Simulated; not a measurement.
# CH5NSSi: one molecule under many settings, part 2 of 2

Gaussian basis; the settings change from run to run. The steps go on from the part before.

### Step 7. rPW86-PBE/def2-mTZVP

Set apart from the defaults: unrestricted orbitals, coordinates scaled by 1.12, a grid of angular degree 23, rVV10 dispersion.

in.yaml

```yaml
crystal:
  periodic: [false, false, false]
  atoms:
    - {symbol: S, position_ang: [-1.253654, 0.431634, -1.742263]}
    - {symbol: C, position_ang: [-0.405548, 0.630399, 0.053399]}
    - {symbol: N, position_ang: [1.211703, 0.294336, 0.244094]}
    - {symbol: Si, position_ang: [0.134447, -1.112101, 1.007891]}
    - {symbol: H, position_ang: [-0.689954, 1.684736, -2.366931]}
    - {symbol: H, position_ang: [-0.769645, 1.626305, 0.650363]}
    - {symbol: H, position_ang: [1.808150, 0.203315, -0.713046]}
    - {symbol: H, position_ang: [-0.129707, -2.530272, 0.195202]}
    - {symbol: H, position_ang: [0.193329, -1.280207, 2.652138]}
basis:
  gaussian: {orbitals: def2-mTZVP, final_grid: {core_spheres: 8, valence_spheres: 7, degree: 23}}
magnetization: {spin_polarized: true, initial_magnetization: 0}
hamiltonian: {xc: {name: rPW86-PBE}, dispersion: rvv10}
output: {forces: true}
```

Started as:

```console
$ dft run in.yaml --threads 2 --pin off --events-out ev --progress --plain --max-ram 4352MiB
```

Log (excerpt; [...] marks lines left out):

```text
Functional definition: rPW86-PBE+rVV10
  name "rPW86-PBE+rVV10"
  cite "Murray, Lee & Langreth, J. Chem. Theory Comput. 5, 2754 (2009) doi:10.1021/ct900365q"
  cite "Perdew, Burke & Ernzerhof, Phys. Rev. Lett. 77, 3865 (1996) doi:10.1103/PhysRevLett.77.3865"
  cite "Vydrov & Van Voorhis, J. Chem. Phys. 133, 244103 (2010) doi:10.1063/1.3521275"
  cite "Sabatini, Gorni & de Gironcoli, Phys. Rev. B 87, 041108(R) (2013) doi:10.1103/PhysRevB.87.041108"
  parent "pbe"
[...]
982 factors; their error is unknown
[...]
mean field -21337.81354850 eV, -784.1501846180 hartree, gradient 9.3e-6 eV, S^2 0.000000; 0 other end points of the search recorded, 0 dependent functions left out
[...]
reference -21337.81365766 eV, -784.1501886293 hartree; 24, 24 occupied and 73, 73 virtual orbitals, 982 factors
Total energy: -21337.81365766 eV, -784.1501886293 hartree
Atom 0 at    -1.253654     0.431634    -1.742263 Å, force     1.685962     1.958776     0.998814 eV/Å
Atom 1 at    -0.405548     0.630399     0.053399 Å, force     1.062293    -0.341655     0.673897 eV/Å
Atom 2 at     1.211703     0.294336     0.244094 Å, force    -1.642771    -0.817982    -1.284370 eV/Å
Atom 3 at     0.134447    -1.112101     1.007891 Å, force     0.298055     1.464884    -1.250240 eV/Å
Atom 4 at    -0.689954     1.684736    -2.366931 Å, force    -0.788345    -1.847235     1.050990 eV/Å
Atom 5 at    -0.769645     1.626305     0.650363 Å, force     1.007897    -2.357193    -1.535004 eV/Å
Atom 6 at     1.808150     0.203315    -0.713046 Å, force    -1.930784    -0.036889     2.389940 eV/Å
Atom 7 at    -0.129707    -2.530272     0.195202 Å, force     0.299449     1.734842     1.017546 eV/Å
Atom 8 at     0.193329    -1.280207     2.652138 Å, force     0.008245     0.242451    -2.061573 eV/Å
Dipole moment:     0.090058    -0.113107     0.054903 e Å
```

Wall time 4.3 s (2 threads of Arm Neoverse V1, shared host).

Largest force 3.073 eV/Å, dipole 0.74 D, ⟨S²⟩ 0.000.

### Step 8. PBEsol/STO-3G


in.yaml

```yaml
crystal:
  periodic: [false, false, false]
  atoms:
    - {symbol: S, position_ang: [-1.119334, 0.385388, -1.555592]}
    - {symbol: C, position_ang: [-0.362097, 0.562856, 0.047678]}
    - {symbol: N, position_ang: [1.081878, 0.262800, 0.217941]}
    - {symbol: Si, position_ang: [0.120042, -0.992947, 0.899903]}
    - {symbol: H, position_ang: [-0.616030, 1.504229, -2.113331]}
    - {symbol: H, position_ang: [-0.687183, 1.452058, 0.580681]}
    - {symbol: H, position_ang: [1.614419, 0.181532, -0.636648]}
    - {symbol: H, position_ang: [-0.115810, -2.259171, 0.174287]}
    - {symbol: H, position_ang: [0.172615, -1.143042, 2.367980]}
basis:
  gaussian: {orbitals: STO-3G}
hamiltonian: {xc: {name: PBEsol}}
accuracy: high
output: {forces: true}
```

The command is unchanged.

Log (excerpt; [...] marks lines left out):

```text
Functional definition: PBEsol
  name "PBEsol"
  cite "Perdew et al., Phys. Rev. Lett. 100, 136406 (2008) doi:10.1103/PhysRevLett.100.136406"
  cite "Perdew, Burke & Ernzerhof, Phys. Rev. Lett. 77, 3865 (1996) doi:10.1103/PhysRevLett.77.3865"
  parent pbesol
[...]
684 factors; integrals over basis functions are off by at most 2.5e-8 eV
[...]
mean field -21020.77021154 eV, -772.4990568843 hartree, gradient 2.8e-8 eV, S^2 0.000000; 0 other end points of the search recorded, 0 dependent functions left out
[...]
reference -21020.77021384 eV, -772.4990569688 hartree; 24, 24 occupied and 9, 9 virtual orbitals, 684 factors
Total energy: -21020.77021384 eV, -772.4990569688 hartree
Atom 0 at    -1.119334     0.385388    -1.555592 Å, force    -0.960435    -0.919075    -0.729730 eV/Å
Atom 1 at    -0.362097     0.562856     0.047678 Å, force    -0.342573    -0.432536    -0.330621 eV/Å
Atom 2 at     1.081878     0.262800     0.217941 Å, force     0.788988     1.258717     2.176958 eV/Å
Atom 3 at     0.120042    -0.992947     0.899903 Å, force    -0.793437    -1.459925     0.757882 eV/Å
Atom 4 at    -0.616030     1.504229    -2.113331 Å, force     0.350026     0.733272    -0.076126 eV/Å
Atom 5 at    -0.687183     1.452058     0.580681 Å, force    -0.221066     0.723541     0.564501 eV/Å
Atom 6 at     1.614419     0.181532    -0.636648 Å, force     1.099507    -0.397097    -2.093081 eV/Å
Atom 7 at    -0.115810    -2.259171     0.174287 Å, force     0.005795     0.438337     0.256981 eV/Å
Atom 8 at     0.172615    -1.143042     2.367980 Å, force     0.073194     0.054767    -0.526764 eV/Å
Dipole moment:     0.042151    -0.149485    -0.036973 e Å
```

Wall time 2 s (2 threads of Arm Neoverse V1, shared host).

Largest force 2.636 eV/Å, dipole 0.77 D.

### Step 9. CAM-B3LYP/def2-TZVP

Set apart from the defaults: charge +1, multiplicity 2, the search for lower states set to light.

in.yaml: that of step 8 with these lines changed.

```diff
@@ -13,5 +13,7 @@
 basis:
-  gaussian: {orbitals: STO-3G}
-hamiltonian: {xc: {name: PBEsol}}
-accuracy: high
+  gaussian: {orbitals: def2-TZVP}
+total_charge: 1
+magnetization: {spin_polarized: true, initial_magnetization: 1}
+hamiltonian: {xc: {name: CAM-B3LYP}}
+scf: {lower_state_search: light}
 output: {forces: true}
```

Same command.

Log (excerpt; [...] marks lines left out):

```text
Functional definition: CAM-B3LYP
  name "CAM-B3LYP"
  cite "Yanai, Tew & Handy, Chem. Phys. Lett. 393, 51 (2004) doi:10.1016/j.cplett.2004.06.011"
  cite "Iikura, Tsuneda, Yanai & Hirao, J. Chem. Phys. 115, 3540 (2001) doi:10.1063/1.1383587"
  cite "Becke, Phys. Rev. A 38, 3098 (1988) doi:10.1103/PhysRevA.38.3098"
  cite "Lee, Yang & Parr, Phys. Rev. B 37, 785 (1988) doi:10.1103/PhysRevB.37.785"
  cite "Vosko, Wilk & Nusair, Can. J. Phys. 58, 1200 (1980) doi:10.1139/p80-159"
[...]
  # Exact exchange under (alpha + beta erf(omega r))/r, Becke's under what is left of 1/r.
[...]
1087 factors; their error is unknown
291 factors; integrals over basis functions are off by at most 1.8e-5 eV
[...]
mean field -21312.05208044 eV, -783.2034681285 hartree, gradient 1.9e-5 eV, S^2 0.758904; 2 other end points of the search recorded, 0 dependent functions left out
[...]
Total energy: -21312.05220632 eV, -783.2034727545 hartree
Atom 0 at    -1.119334     0.385388    -1.555592 Å, force     1.128151    -0.220510     0.034452 eV/Å
Atom 1 at    -0.362097     0.562856     0.047678 Å, force    -0.190777     1.801967    -0.690170 eV/Å
Atom 2 at     1.081878     0.262800     0.217941 Å, force    -0.680958    -0.159315    -1.081284 eV/Å
Atom 3 at     0.120042    -0.992947     0.899903 Å, force    -0.235605    -2.242193     1.846412 eV/Å
Atom 4 at    -0.616030     1.504229    -2.113331 Å, force    -0.467051     0.262675     0.079998 eV/Å
Atom 5 at    -0.687183     1.452058     0.580681 Å, force    -0.030322    -0.248754     0.432931 eV/Å
Atom 6 at     1.614419     0.181532    -0.636648 Å, force     0.381104     0.097951    -0.332949 eV/Å
Atom 7 at    -0.115810    -2.259171     0.174287 Å, force     0.220683     0.321615    -0.053204 eV/Å
Atom 8 at     0.172615    -1.143042     2.367980 Å, force    -0.125224     0.386564    -0.236187 eV/Å
Dipole moment:     0.298626    -0.002802     0.171498 e Å
```

It took 19 s on 2 threads of Arm Neoverse V1, shared host; peak memory 0.71 GiB.

Largest force 2.914 eV/Å, ⟨S²⟩ 0.759.

### Step 10. CAM-B3LYP/cc-pVDZ

Set apart from the defaults: density fitting with def2-universal-jkfit, a point charge of 2.00 e beside it, D4 dispersion.

in.yaml: that of step 9 with these lines changed.

```diff
@@ -13,7 +13,3 @@
 basis:
-  gaussian: {orbitals: def2-TZVP}
-total_charge: 1
-magnetization: {spin_polarized: true, initial_magnetization: 1}
-hamiltonian: {xc: {name: CAM-B3LYP}}
-scf: {lower_state_search: light}
-output: {forces: true}
+  gaussian: {orbitals: cc-pVDZ, fitting: {mean_field: def2-universal-jkfit}, point_charges: [{charge: 2.00, position_ang: [5.482, 0.487, 0.458]}]}
+hamiltonian: {xc: {name: CAM-B3LYP}, dispersion: d4}
```

Launched as before.

Log (excerpt; [...] marks lines left out):

```text
Functional definition: CAM-B3LYP
  name "CAM-B3LYP"
  cite "Yanai, Tew & Handy, Chem. Phys. Lett. 393, 51 (2004) doi:10.1016/j.cplett.2004.06.011"
  cite "Iikura, Tsuneda, Yanai & Hirao, J. Chem. Phys. 115, 3540 (2001) doi:10.1063/1.1383587"
  cite "Becke, Phys. Rev. A 38, 3098 (1988) doi:10.1103/PhysRevA.38.3098"
  cite "Lee, Yang & Parr, Phys. Rev. B 37, 785 (1988) doi:10.1103/PhysRevB.37.785"
  cite "Vosko, Wilk & Nusair, Can. J. Phys. 58, 1200 (1980) doi:10.1139/p80-159"
[...]
  # Exact exchange under (alpha + beta erf(omega r))/r, Becke's under what is left of 1/r.
[...]
498 factors; integrals over basis functions are off by at most 3.4e-1 eV
498 factors; integrals over basis functions are off by at most 5.1e-7 eV
[...]
mean field -21319.36546069 eV, -783.4722298953 hartree, gradient 2.6e-5 eV, S^2 0.000000; 0 other end points of the search recorded, 0 dependent functions left out
reference -21319.36557884 eV, -783.4722342374 hartree; 24, 24 occupied and 65, 65 virtual orbitals, 498 factors
Total energy: -21319.54470136 eV, -783.4788168686 hartree
```

It took 1.4 s on 2 threads of Arm Neoverse V1, shared host.

### Step 11. The runs in one table

```
               level  charge  multiplicity               geometry  functions  energy (eV)     time
   B97M-V/def2-mTZVP       0             1                 shaken         97   -21310.442      7 s
    r2SCAN50/cc-pVTZ       0             1                 shaken        198   -21317.152      7 s
    SPW92/cc-pVTZ-DK       0             1                relaxed        198   -21277.486    1.7 s
 PBEsol/x2c-TZVPPall       0             1                relaxed        216   -21315.157     22 s
    wB97/aug-cc-pVTZ      -1             2  relaxed, point charge        307   -21319.079  2.8 min
rPW86-PBE/def2-mTZVP       0             1                 scaled         97   -21337.814    4.3 s
       PBEsol/STO-3G       0             1                relaxed         33   -21020.770      2 s
 CAM-B3LYP/def2-TZVP       1             2                relaxed        166   -21312.052     19 s
   CAM-B3LYP/cc-pVDZ       0             1  relaxed, point charge         89   -21319.545    1.4 s
```

### Step 12. Outcome

What follows sums up all 2 parts.

| quantity | value |
| --- | --- |
| runs | 9 |
| quickest | CAM-B3LYP/cc-pVDZ, 1.4 s |
| slowest | wB97/aug-cc-pVTZ, 2.8 min |
| spread of total energies, same state and geometry | 294.4 eV |
| dipole, same state and geometry | 0.67 to 0.77 D |

What this shows: Run time spans a factor of 118, from CAM-B3LYP/cc-pVDZ to wB97/aug-cc-pVTZ. The jobs differ in tasks and options as well as level. The totals spread over 294 eV; they can't be compared across methods or bases. Some of these runs are scalar-relativistic and others not, which shifts the totals of all-electron atoms past neon by eV; core potentials, where a basis has them, take the core out of the total altogether. At the PBE0-D4/def2-TZVP geometry and in the same state, runs without warnings or point charges leave forces up to 2.64 eV/Å (PBEsol/STO-3G), against 22.2 eV/Å where the atoms were moved.
